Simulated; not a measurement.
# CH4FGaTe: single points with varied inputs

Aim: run CH4FGaTe under a spread of inputs, and see what each costs and gives.

Method: the settings change from run to run; program: unnamed code, Gaussian basis.

## Step 1: The geometry

An earlier PBE0-D4 in a triple-zeta def2 set relaxation fixed the geometry. Te takes a core potential in def2 sets; no spin-orbit term is included.

SMILES `[CH3][Ga]([F])[TeH]`, 8 atoms, charge 0, spin multiplicity 1.

Atoms are counted from 1 here; the program's logs count them from 0.

Bond lengths: C1–Ga2 1.951 Å, C1–H5 1.092 Å, C1–H6 1.089 Å, C1–H7 1.092 Å, Ga2–F3 1.764 Å, Ga2–Te4 2.510 Å, Te4–H8 1.659 Å. Angles: Ga2–C1–H5 109.2°, Ga2–C1–H6 111.4°, Ga2–C1–H7 109.2°, H5–C1–H6 109.3°, H5–C1–H7 108.2°, H6–C1–H7 109.5°, C1–Ga2–F3 117.4°, C1–Ga2–Te4 132.0°, F3–Ga2–Te4 110.6°, Ga2–Te4–H8 90.2°.

As a file:

```tsv
atom	x (Å)	y (Å)	z (Å)
C1	0.13427	1.08776	-0.64191
Ga2	0.24405	-0.24980	0.77394
F3	1.06787	0.21057	2.26413
Te4	-0.59124	-2.61261	0.92189
H5	-0.43718	1.94527	-0.28120
H6	-0.34513	0.68386	-1.53281
H7	1.14033	1.42904	-0.89270
H8	-1.21298	-2.49409	-0.61135
```

## Step 2: B3LYP5/def2-mTZVPP

This run has finite nuclei.

in.yaml reads:

```yaml
crystal:
  periodic: [false, false, false]
  atoms:
    - {symbol: C, position_ang: [0.134274, 1.087764, -0.641913]}
    - {symbol: Ga, position_ang: [0.244054, -0.249803, 0.773941]}
    - {symbol: F, position_ang: [1.067873, 0.210568, 2.264127]}
    - {symbol: Te, position_ang: [-0.591241, -2.612611, 0.921894]}
    - {symbol: H, position_ang: [-0.437181, 1.945268, -0.281200]}
    - {symbol: H, position_ang: [-0.345127, 0.683860, -1.532809]}
    - {symbol: H, position_ang: [1.140332, 1.429044, -0.892701]}
    - {symbol: H, position_ang: [-1.212985, -2.494089, -0.611349]}
basis:
  gaussian: {orbitals: def2-mTZVPP, nuclear_model: gaussian}
hamiltonian: {xc: {name: B3LYP5}}
output: {forces: true}
```

Command:

```console
$ dft run in.yaml --threads 4 --pin off --events-out ev --progress --plain --max-ram 10444MiB
```

Standard output:

```text
Functional definition: B3LYP5
  name "B3LYP5"
  cite "Stephens, Devlin, Chabalowski & Frisch, J. Phys. Chem. 98, 11623 (1994) doi:10.1021/j100096a001"
  cite "Becke, Phys. Rev. A 38, 3098 (1988) doi:10.1103/PhysRevA.38.3098"
  cite "Lee, Yang & Parr, Phys. Rev. B 37, 785 (1988) doi:10.1103/PhysRevB.37.785"
  cite "Vosko, Wilk & Nusair, Can. J. Phys. 58, 1200 (1980) doi:10.1139/p80-159"
  parameter a0 = 0.2
  parameter ax = 0.72
  parameter ac = 0.81
  exchange = (1 - a0 - ax)*slater_x + ax*b88_x + a0*exact_x
  correlation = (1 - ac)*vwn5_c + ac*lyp_c
1324 factors; integrals over basis functions are off by at most 1.1e-3 eV
mean field evaluation 1: about -63481.8606 eV, gradient 6.8e1 eV
mean field evaluation 2: about -63465.3745 eV, gradient 1.2e2 eV
mean field evaluation 4: about -63490.1797 eV, gradient 6.5e0 eV
mean field evaluation 8: about -63490.3168 eV, gradient 4.4e-1 eV
mean field evaluation 16: about -63490.3175 eV, gradient 1.3e-4 eV
mean field -63490.31748033 eV, -2333.2261321193 hartree, gradient 3.0e-5 eV, S^2 0.000000; 0 other end points of the search recorded, 0 dependent functions left out
the calculation of the forces begins
reference -63490.31773177 eV, -2333.2261413594 hartree; 37, 37 occupied and 98, 98 virtual orbitals, 1324 factors
Total energy: -63490.31773177 eV, -2333.2261413594 hartree
Atom 0 at     0.134274     1.087764    -0.641913 Å, force    -0.011015     0.221443    -0.215200 eV/Å
Atom 1 at     0.244054    -0.249803     0.773941 Å, force    -0.094915    -0.079272    -0.151145 eV/Å
Atom 2 at     1.067873     0.210568     2.264127 Å, force     0.223494     0.135310     0.395798 eV/Å
Atom 3 at    -0.591241    -2.612611     0.921894 Å, force    -0.066385    -0.303400     0.112837 eV/Å
Atom 4 at    -0.437181     1.945268    -0.281200 Å, force    -0.008581     0.020502    -0.006336 eV/Å
Atom 5 at    -0.345127     0.683860    -1.532809 Å, force    -0.003723     0.008997    -0.018465 eV/Å
Atom 6 at     1.140332     1.429044    -0.892701 Å, force     0.011891     0.012775    -0.014809 eV/Å
Atom 7 at    -1.212985    -2.494089    -0.611349 Å, force    -0.050767    -0.016354    -0.102681 eV/Å
Dipole moment:    -0.207286     0.054657    -0.522029 e Å
```

Wall time 3 s (4 threads of Intel Xeon Platinum 8259CL at 2.50GHz, shared host); peak memory 0.34 GiB.

Largest force 0.474 eV/Å, dipole 2.71 D.

## Step 3: MP2/def2-mTZVP

Options: multiplicity 3, atoms shaken by 0.08 Å, correlated electrons set to outside_noble_gas.

in.yaml reads:

```yaml
crystal:
  periodic: [false, false, false]
  atoms:
    - {symbol: C, position_ang: [0.238635, 1.103728, -0.640545]}
    - {symbol: Ga, position_ang: [0.208862, -0.161816, 0.762331]}
    - {symbol: F, position_ang: [1.165208, 0.160977, 2.247584]}
    - {symbol: Te, position_ang: [-0.600495, -2.677185, 0.833905]}
    - {symbol: H, position_ang: [-0.322950, 1.793049, -0.275616]}
    - {symbol: H, position_ang: [-0.299481, 0.639827, -1.500301]}
    - {symbol: H, position_ang: [0.975514, 1.311963, -0.886615]}
    - {symbol: H, position_ang: [-1.023073, -2.499025, -0.586204]}
basis:
  gaussian: {orbitals: def2-mTZVP}
magnetization: {spin_polarized: true, initial_magnetization: 2}
hamiltonian: {xc: {name: HF}}
correlation: {method: mp2, electrons: outside_noble_gas}
```

The command is unchanged.

Standard output:

```text
Functional definition: HF
  name "HF"
  cite "Fock, Z. Phys. 61, 126 (1930) doi:10.1007/BF01340294"
  parent pbe
  exchange = exact_x
  correlation = 0
1212 factors; integrals over basis functions are off by at most 9.4e-4 eV
mean field evaluation 1: about -63389.0970 eV, gradient 3.6e1 eV
mean field evaluation 2: about -63389.1019 eV, gradient 3.6e1 eV
mean field evaluation 4: about -63395.6636 eV, gradient 3.8e0 eV
mean field evaluation 8: about -63396.0938 eV, gradient 6.1e-1 eV
mean field evaluation 16: about -63396.1461 eV, gradient 2.6e-6 eV
mean field evaluation 32: about -63394.8911 eV, gradient 6.2e0 eV
mean field evaluation 64: about -63393.7490 eV, gradient 2.4e1 eV
mean field -63396.14614878 eV, -2329.7653995164 hartree, gradient 2.6e-6 eV, S^2 2.019129; 9 other end points of the search recorded, 0 dependent functions left out
25 core orbitals not correlated, not the lowest: weight in the atoms' cores, before any rotation towards them, 0.972 or more for the frozen orbitals, at most 0.032 for the correlated occupied ones
reference -63396.14614878 eV, -2329.7653995164 hartree; 13, 11 occupied and 84, 86 virtual orbitals, 1212 factors
second order -13.01179909 eV of doubles, -0.00000000 eV of singles
Total energy: -63409.15794787 eV, -2330.2435743133 hartree
```

Run time: 8 s. Hardware: 4 threads of Intel Xeon Platinum 8259CL at 2.50GHz, shared host; peak memory 0.43 GiB.

⟨S²⟩ 2.019.

## Step 4: revPBE0/STO-3G

Set apart from the defaults: charge +1, multiplicity 2, a point charge of -1.00 e beside it, D4 dispersion.

in.yaml reads:

```yaml
crystal:
  periodic: [false, false, false]
  atoms:
    - {symbol: C, position_ang: [0.134274, 1.087764, -0.641913]}
    - {symbol: Ga, position_ang: [0.244054, -0.249803, 0.773941]}
    - {symbol: F, position_ang: [1.067873, 0.210568, 2.264127]}
    - {symbol: Te, position_ang: [-0.591241, -2.612611, 0.921894]}
    - {symbol: H, position_ang: [-0.437181, 1.945268, -0.281200]}
    - {symbol: H, position_ang: [-0.345127, 0.683860, -1.532809]}
    - {symbol: H, position_ang: [1.140332, 1.429044, -0.892701]}
    - {symbol: H, position_ang: [-1.212985, -2.494089, -0.611349]}
basis:
  gaussian: {orbitals: STO-3G, point_charges: [{charge: -1.00, position_ang: [3.667, -0.786, 0.188]}]}
total_charge: 1
magnetization: {spin_polarized: true, initial_magnetization: 1}
hamiltonian: {xc: {name: revPBE0}, dispersion: d4}
```

Launched as before.

Standard output:

```text
Functional definition: revPBE0
  name "revPBE0"
  cite "Zhang & Yang, Phys. Rev. Lett. 80, 890 (1998) doi:10.1103/PhysRevLett.80.890"
  cite "Adamo & Barone, J. Chem. Phys. 110, 6158 (1999) doi:10.1063/1.478522"
  cite "Perdew, Burke & Ernzerhof, Phys. Rev. Lett. 77, 3865 (1996) doi:10.1103/PhysRevLett.77.3865"
  parameter a = 0.25
  parameter kappa = 1.245
  parameter beta = 0.06672455060314922
  exchange = (1 - a)*pbe_x(kappa = kappa, mu = beta*pi^2/3) + a*exact_x
  correlation = pbe_c(beta = beta)
666 factors; integrals over basis functions are off by at most 7.3e-5 eV
mean field evaluation 1: about -232752.1044 eV, gradient 3.2e2 eV
mean field evaluation 2: about -233502.1618 eV, gradient 7.6e1 eV
mean field evaluation 4: about -233605.1458 eV, gradient 7.1e1 eV
mean field evaluation 8: about -233735.7719 eV, gradient 1.7e1 eV
mean field evaluation 16: about -233738.5378 eV, gradient 2.9e-1 eV
mean field evaluation 32: about -233738.6680 eV, gradient 2.2e-5 eV
mean field -233738.66802683 eV, -8589.7376162266 hartree, gradient 9.5e-6 eV, S^2 0.751837; 6 other end points of the search recorded, 0 dependent functions left out
reference -233738.66804975 eV, -8589.7376170687 hartree; 51, 50 occupied and 8, 9 virtual orbitals, 666 factors
Total energy: -233739.03005492 eV, -8589.7509205132 hartree
```

It took 4.7 s on 4 threads of Intel Xeon Platinum 8259CL at 2.50GHz, shared host; peak memory 0.3 GiB.

⟨S²⟩ 0.752.

## Step 5: revPBE/def2-TZVPD

This run has charge +1, multiplicity 2.

in.yaml, as its differences from that of step 4:

```diff
@@ -12,5 +12,6 @@
 basis:
-  gaussian: {orbitals: STO-3G, point_charges: [{charge: -1.00, position_ang: [3.667, -0.786, 0.188]}]}
+  gaussian: {orbitals: def2-TZVPD}
 total_charge: 1
 magnetization: {spin_polarized: true, initial_magnetization: 1}
-hamiltonian: {xc: {name: revPBE0}, dispersion: d4}
+hamiltonian: {xc: {name: revPBE}}
+output: {forces: true}
```

Launched as before.

Standard output:

```text
Functional definition: revPBE
  name "revPBE"
  cite "Zhang & Yang, Phys. Rev. Lett. 80, 890 (1998) doi:10.1103/PhysRevLett.80.890"
  cite "Perdew, Burke & Ernzerhof, Phys. Rev. Lett. 77, 3865 (1996) doi:10.1103/PhysRevLett.77.3865"
  parameter kappa = 1.245
  parameter beta = 0.06672455060314922
  exchange = pbe_x(kappa = kappa, mu = beta*pi^2/3)
  correlation = pbe_c(beta = beta)
1400 factors; their error is unknown
mean field evaluation 1: about -63457.6001 eV, gradient 8.0e1 eV
mean field evaluation 2: about -63083.6419 eV, gradient 2.1e2 eV
mean field evaluation 4: about -63479.3081 eV, gradient 2.9e1 eV
mean field evaluation 8: about -63481.9790 eV, gradient 1.7e0 eV
mean field evaluation 16: about -63481.9568 eV, gradient 1.4e-3 eV
mean field evaluation 32: about -63473.9344 eV, gradient 3.0e1 eV
mean field -63481.95676083 eV, -2332.9188813448 hartree, gradient 3.7e-6 eV, S^2 0.753738; 6 other end points of the search recorded, 0 dependent functions left out
the calculation of the forces begins
reference -63481.95682607 eV, -2332.9188837421 hartree; 37, 36 occupied and 189, 190 virtual orbitals, 1400 factors
Total energy: -63481.95682607 eV, -2332.9188837421 hartree
Atom 0 at     0.134274     1.087764    -0.641913 Å, force    -0.189525    -0.174882    -0.300071 eV/Å
Atom 1 at     0.244054    -0.249803     0.773941 Å, force     0.766430     2.251555    -0.207875 eV/Å
Atom 2 at     1.067873     0.210568     2.264127 Å, force    -0.030468    -0.370095     0.253547 eV/Å
Atom 3 at    -0.591241    -2.612611     0.921894 Å, force    -0.420358    -1.780414     0.592017 eV/Å
Atom 4 at    -0.437181     1.945268    -0.281200 Å, force    -0.163025     0.148321     0.216210 eV/Å
Atom 5 at    -0.345127     0.683860    -1.532809 Å, force    -0.115359    -0.060771    -0.241974 eV/Å
Atom 6 at     1.140332     1.429044    -0.892701 Å, force     0.307548    -0.013321     0.044354 eV/Å
Atom 7 at    -1.212985    -2.494089    -0.611349 Å, force    -0.155243    -0.000392    -0.356208 eV/Å
Dipole moment:    -0.430856    -0.403878    -0.634635 e Å
```

It took 11 s on 4 threads of Intel Xeon Platinum 8259CL at 2.50GHz, shared host; peak memory 0.52 GiB.

Largest force 2.387 eV/Å, ⟨S²⟩ 0.754.

(Continued in part 2 of 2.)
